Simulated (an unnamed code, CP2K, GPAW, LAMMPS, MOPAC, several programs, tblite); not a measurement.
# What cheap methods get right for NaI, part 2 of 2

NaI is computed with 12 methods, from the cheapest up to r2SCAN.

Several programs; a static lattice, no spin polarisation.

**7. PBE (plane waves, the unnamed code)**

input.yaml reads:

```yaml
crystal:
  lattice:
    - [0.0, 3.2296280209, 3.2296280209]
    - [3.2296280209, 0.0, 3.2296280209]
    - [3.2296280209, 3.2296280209, 0.0]
  atoms:
    - { symbol: Na, position: [0.0, 0.0, 0.0] }
    - { symbol: I, position: [0.5, 0.5, 0.5] }
kpoints:
  mp_grid: { grid: [8, 8, 8] }
  band_path:
    path:
      - [0.0, 0.0, 0.0]
      - [0.5, 0.0, 0.5]
      - [0.625, 0.25, 0.625]
      - [0.375, 0.375, 0.75]
      - [0.5, 0.5, 0.5]
      - [0.5, 0.25, 0.75]
    npoints: 1
hamiltonian:
  xc: pbe
scf:
  occupations: { method: fixed }
  n_extra_bands: 4
output:
  forces: true
  stress: true
  eigenvalues: true
```

The run is started by

```console
dft run input.yaml --threads 2 --pin off --max-ram 3686MiB --backend cpu --events-out ev --progress --plain --runs-dir out
```

What it wrote:

```text
Warning: RAYON_NUM_THREADS=2 ignored (pool sized by the plan → 2); use --threads N
scf.n_extra_bands = 4 over 13 filled bands (N_el = 26.0): the run solves 17 bands
Engine: dft, aarch64-unknown-linux-gnu
Pseudopotentials: kind: paw
Pseudopotential: Na, paw, valence charge 9, recommended cutoff 420 eV (normal), Na.paw
Pseudopotential: I, paw, valence charge 17, recommended cutoff 420 eV (normal), I.paw
Functional definition: PBE
  parameter kappa = 0.804
  parameter beta = 0.06672455060314922
  exchange = pbe_x(kappa = kappa, mu = beta*pi^2/3)
  correlation = pbe_c(beta = beta)
Crystal: 2 atoms, lattice volume = 67.373 Å³
Basis set: ecut = 420 eV, 1363 PW (Γ), exchange–correlation on 64×64×64 points (8 copies of the dense FFT grid, shifted against one another)
Bands: 17, of which v1, the nominal top of the filled ones, is band 13 counted from 1 (12 counted from 0)
Symmetry: 48 space group operations
Space group: Fm-3m (ITA 225), of the structure as read, at distance tolerance 4.1e-5 Å
k-points: 29 of 512
Non-local potential: Na, projectors of the file, l = 0: 3, l = 1: 2, l = 2: 1
Non-local potential: I, projectors of the file, l = 0: 2, l = 1: 2, l = 2: 2, l = 3: 2
PAW form: soft (Blöchl's): semilocal exchange-correlation on the pseudo side does not see the compensation charge
PAW one-centre angular grid: Na, 110 points (default); XC on 64 Gauss nodes
PAW one-centre angular grid: I, 590 points (default); XC on 64 Gauss nodes
Initial density: superposition of atomic densities (neutral atoms: chi_scale 0, normalization atom), corrected by the library's trained network
Initial wavefunctions: pseudopotential atomic-orbital guess
Functional: x = pbe(κ = 0.804, μ = 0.2195149727645171), c = pbe(β = 0.06672455060314922)
SCF iter   1: F=—  HF=-9001.881595 eV  |F-HF|=—  |Δ(HF+E_count)|=         —  Δρ=5.34e-4  dr2=4.01e-4  ethr=1.77e-3  ⟨swp⟩=5.1  Hψ=2177  notcnv=0  defer=52
preconditioner: auto → none  [insulator: Δε(μ)=3.659 eV  Ē_g=10.616 eV  n_scr=14 (ndim 8)  ℏωp=12.8 eV  f_vac=0.067  ε∞_Penn≈2.5]
SCF iter   2: F=—  HF=-9001.881764 eV  |F-HF|=—  |Δ(HF+E_count)|=   1.69e-4  Δρ=7.89e-4  dr2=9.97e-4  ethr=1.54e-6  ⟨swp⟩=3.1  Hψ=1323  notcnv=0  defer=55
SCF iter   3: F=—  HF=-9001.881529 eV  |F-HF|=—  |Δ(HF+E_count)|=   2.35e-4  Δρ=4.81e-4  dr2=3.69e-4  ethr=1.54e-6  ⟨swp⟩=2.0  Hψ=659  notcnv=0  defer=54
SCF iter   4: F=—  HF=-9001.881446 eV  |F-HF|=—  |Δ(HF+E_count)|=   8.38e-5  Δρ=2.75e-4  dr2=1.19e-4  ethr=1.42e-6  ⟨swp⟩=1.0  Hψ=495  notcnv=0  defer=52
SCF iter   5: F=—  HF=-9001.881437 eV  |F-HF|=—  |Δ(HF+E_count)|=   8.80e-6  Δρ=1.05e-4  dr2=1.52e-5  ethr=4.60e-7  ⟨swp⟩=2.0  Hψ=904  notcnv=0  defer=53
SCF iter   6: F=—  HF=-9001.881485 eV  |F-HF|=—  |Δ(HF+E_count)|=   4.85e-5  Δρ=2.06e-4  dr2=6.79e-5  ethr=5.83e-8  ⟨swp⟩=3.0  Hψ=789  notcnv=0  defer=47
SCF iter   7: F=—  HF=-9001.881471 eV  |F-HF|=—  |Δ(HF+E_count)|=   1.45e-5  Δρ=1.40e-4  dr2=3.14e-5  ethr=5.83e-8  ⟨swp⟩=2.0  Hψ=602  notcnv=0  defer=48
SCF iter   8: F=—  HF=-9001.881460 eV  |F-HF|=—  |Δ(HF+E_count)|=   1.03e-5  Δρ=4.56e-5  dr2=3.32e-6  ethr=5.83e-8  ⟨swp⟩=2.0  Hψ=609  notcnv=0  defer=50
SCF iter   9: F=—  HF=-9001.881459 eV  |F-HF|=—  |Δ(HF+E_count)|=   1.05e-6  Δρ=1.71e-5  dr2=4.71e-7  ethr=1.28e-8  ⟨swp⟩=2.0  Hψ=596  notcnv=0  defer=52
SCF iter  10: F=-9001.881459 eV  HF=-9001.881459 eV  |F-HF|=2.42e-10  |Δ(HF+E_count)|=   1.69e-7  Δρ=5.50e-7  dr2=3.67e-10  ethr=3.85e-10  ⟨swp⟩=6.4  Hψ=2698  notcnv=0
SCF 1 converged in 10 iterations: F = -9001.881459 eV  dr2 = 3.67e-10
NSCF: frozen V_eff on 6 k-points
SCF converged after 10 iterations
Free energy (F): -9001.881459 eV
Harris-Foulkes:  -9001.881459 eV  (|F-HF|=2.42e-10)
Internal energy: -9001.881459 eV  (E = F + TS)
E sigma→0 (E₀):  -9001.881459 eV
Fermi energy:    3.090902 eV
--- Per-component energies (eV) ---
  E_band       = -613.021277
  E_kinetic    = 309.869580
  E_local      = -3342.210637  (includes V_loc(G=0)·N_el)
  E_nonlocal   = 24.981075
  E_hartree    = 1515.748361
  E_xc         = -167.333596
  E_vxc        = -179.082673  (∫ρ·V_xc dr)
  E_paw        = -5080.351763  (= ΣΔE_a)
  E_vpaw       = -458.074291  (= ΣTr[D̂ρ^β])
  E_aug_tail   = -0.000034  (compensation charges beyond the density's cutoff)
  E_ewald      = -2262.584445
  E_smearing   = -0.000000  (= −TS)
  E_closure    = 0.000000  (closes the sum)
  Σ components = -9001.881459   (vs F -9001.881459, Δ=0.00e0)
--- Forces (eV/Å), atoms counted from 1 ---
  atom   1  Na    -0.00000000     0.00000000     0.00000000
  atom   2  I      0.00000000    -0.00000000     0.00000000
  max |Σ_I F_I| component: 3.52e-29 eV/Å
--- Stress (GPa, compression-positive) ---
        0.526883      -0.000000      -0.000000
        0.000000       0.526883      -0.000000
       -0.000000      -0.000000       0.526883
  P = ⅓ Tr σ = 0.5269 GPa (5.269 kbar)
--- Band table (eV; the first three rows and the last of 29) ---
  k-point 0: bands = ["-47.4244", "-39.9678", "-39.9678", "-39.9643", "-39.9643", "-39.9643", "-19.3384", "-19.3384", "-19.3384", "-7.9419", "3.0909", "3.0909", "3.0909", "6.7520", "11.0527", "11.0527", "11.0527"]
  k-point 1: bands = ["-47.4244", "-39.9677", "-39.9677", "-39.9642", "-39.9642", "-39.9642", "-19.3391", "-19.3384", "-19.3384", "-7.8983", "2.6265", "3.0459", "3.0459", "7.2740", "10.6807", "11.2054", "11.2054"]
  k-point 2: bands = ["-47.4244", "-39.9677", "-39.9677", "-39.9642", "-39.9642", "-39.9642", "-19.3411", "-19.3385", "-19.3385", "-7.7891", "1.7890", "2.9424", "2.9424", "8.0377", "10.6221", "11.0902", "11.0902"]
  k-point 28: bands = ["-47.4243", "-39.9677", "-39.9677", "-39.9641", "-39.9641", "-39.9640", "-19.3413", "-19.3413", "-19.3402", "-7.5366", "1.6705", "1.6705", "2.1500", "8.9380", "10.5968", "10.5968", "11.0303"]
```

Run time: 1.5 s. Hardware: 2 threads of Arm Neoverse V2, shared host; peak memory 0.31 GiB.

Gap 3.66 eV; pressure 0.5 GPa.

An earlier relaxation at this level, not shown, gives 34.78 Å³ an atom.

Further single points at scaled volumes (its own cell, shape and fractional coordinates held; logs not shown):

```csv
volume (Å³/atom),"energy (meV/atom, from the lowest)"
32.69,6.8
33.73,1.6
34.78,0.0
35.82,1.4
36.86,5.2
```

A third-order Birch-Murnaghan fit gives V₀ = 34.79 Å³ an atom and B₀ = 15 GPa, with shape and fractional coordinates held.

**8. r2SCAN (plane waves, the unnamed code)**

input.yaml, as its differences from that of step 7:

```diff
@@ -20,3 +20,3 @@
 hamiltonian:
-  xc: pbe
+  xc: r2scan
 scf:
```

The run is started by

```console
dft run input.yaml --threads 2 --pin off --max-ram 3686MiB --backend cpu --events-out ev --progress --plain --runs-dir out
```

What it wrote, shortened:

```text
Warning: RAYON_NUM_THREADS=2 ignored (pool sized by the plan → 2); use --threads N
scf.n_extra_bands = 4 over 13 filled bands (N_el = 26.0): the run solves 17 bands
[...]
[... 1 set-up line as earlier in the session ...]
Pseudopotential: Na, paw, valence charge 9, recommended cutoff 500 eV (meta_gga), Na.paw
Pseudopotential: I, paw, valence charge 17, recommended cutoff 500 eV (meta_gga), I.paw
Functional definition: r2SCAN
[...]
Crystal: 2 atoms, lattice volume = 67.373 Å³
Basis set: ecut = 500 eV, 1687 PW (Γ), exchange–correlation on 144×144×144 points (64 copies of the dense FFT grid, shifted against one another)
Bands: 17, of which v1, the nominal top of the filled ones, is band 13 counted from 1 (12 counted from 0)
[... 2 set-up lines as earlier in the session ...]
k-points: 29 of 512
[...]
SCF iter   1: F=—  HF=-9019.601829 eV  |F-HF|=—  |Δ(HF+E_count)|=         —  Δρ=5.20e-3  dr2=8.86e-3  dr2_τ=5.54e-4  ethr=1.77e-3  ⟨swp⟩=5.0  Hψ=2177  notcnv=0  defer=52
[...]
SCF iter   6: F=-9019.605030 eV  HF=-9019.605030 eV  |F-HF|=5.72e-9  |Δ(HF+E_count)|=   3.36e-8  Δρ=2.42e-6  dr2=8.81e-9  dr2_τ=1.84e-10  ethr=3.85e-10  ⟨swp⟩=8.1  Hψ=2513  notcnv=0
[...]
NSCF: frozen V_eff on 6 k-points
SCF converged after 6 iterations
Free energy (F): -9019.605030 eV
[...]
E sigma→0 (E₀):  -9019.605030 eV
Fermi energy:    2.761971 eV
[...]
--- Forces (eV/Å), atoms counted from 1 ---
  atom   1  Na    -0.00000000     0.00000000    -0.00000000
  atom   2  I      0.00000000    -0.00000000     0.00000000
[...]
--- Stress (GPa, compression-positive) ---
        0.012280      -0.000000      -0.000000
       -0.000000       0.012280      -0.000000
        0.000000      -0.000000       0.012280
  P = ⅓ Tr σ = 0.0123 GPa (0.123 kbar)
--- Band table (eV; the first three rows and the last of 29) ---
  k-point 0: bands = ["-49.9686", "-41.1476", "-41.1476", "-41.1427", "-41.1427", "-41.1427", "-20.3755", "-20.3755", "-20.3755", "-8.5943", "2.7620", "2.7620", "2.7620", "7.2108", "11.3020", "11.3020", "11.3020"]
[...]
```

Wall time 3.2 s (2 threads of Arm Neoverse V2, shared host); peak memory 0.52 GiB.

Gap 4.45 eV; pressure 0.0 GPa.

An earlier relaxation at this level, not shown, gives 33.69 Å³ an atom.

Further single points at scaled volumes (its own cell, shape and fractional coordinates held; logs not shown):

```csv
volume (Å³/atom),"energy (meV/atom, from the lowest)"
31.67,7.5
32.68,1.8
33.69,0.0
34.70,1.4
35.71,5.7
```

A third-order Birch-Murnaghan fit gives V₀ = 33.71 Å³ an atom and B₀ = 17 GPa, with shape and fractional coordinates held.

**9. Cost against accuracy**

Run the same way but not shown above: ffield.eim, PM7, PBE/single-zeta, PBE/SZV, coarse PBE.

Gap and time are those of the single point on the reference cell; the volume comes from each method's relaxation, or else from its energy curve; the modulus is at fixed shape. Times are rough (shared host). GLLB-SC's gap includes its derivative discontinuity.

```csv
method,kind,gap (eV),volume (Å³/atom),B₀ (GPa),atoms computed,CPU time
ffield.eim,force field,–,33.61,63,2,–
PM6,semi-empirical,7.12,–,–,64,–
PM7,semi-empirical,13.65,34.46,24,64,–
GFN1-xTB (tblite),tight binding,2.03,34.07,22,64,–
GFN2-xTB (tblite),tight binding,8.75,–,–,64,–
PBE/DZVP,small basis,3.61,34.89,16,2,–
PBE/single-zeta,small basis,3.60,–,–,2,–
PBE/SZV,small basis,3.51,35.77,16,2,–
coarse PBE,low cutoff and mesh,3.64,–,–,2,0.72 s
GLLB-SC,model potential,6.71,–,–,2,–
PBE,plane waves,3.66,34.78,15,2,2.8 s
r2SCAN,plane waves,4.45,33.69,17,2,6.1 s
```

**10. Results**

The summary covers parts 1 to 2.

```
                                               quantity                                                   value
                                                 r2SCAN                   gap 4.45 eV, 33.69 Å³/atom, B₀ 17 GPa
         gap: nearest and farthest of the other methods                   coarse PBE (-0.81 eV), PM7 (+9.20 eV)
      volume: nearest and farthest of the other methods                   ffield.eim (-0.2 %), PBE/SZV (+6.2 %)
bulk modulus: nearest and farthest of the other methods  PBE/DZVP, PBE/SZV (about 7 % off); ffield.eim (+268 %)
```

In words: Among the 9 methods compared for the gap (full PBE left aside), coarse PBE is nearest to r2SCAN and PM7 farthest. For the volume, of the 5 methods compared (full PBE left aside), ffield.eim comes nearest to r2SCAN and PBE/SZV is farthest. For the bulk modulus (full PBE left aside), PBE/DZVP, PBE/SZV tie for nearest to r2SCAN; ffield.eim is farthest. A minimal basis or a coarse cutoff and mesh shifts results by its own error, so closeness to r2SCAN can be chance. Cluster runs see only the k-points that fold onto the zone centre, so their gaps can miss the band edges. GLLB-SC is compared with its derivative discontinuity added. No volume is given for PM6, GFN2-xTB (tblite), PBE/single-zeta, coarse PBE, which can hide a larger miss. r2SCAN is a yardstick, not the truth: it usually gives gaps below the measured ones. Spin-orbit coupling is left out throughout.
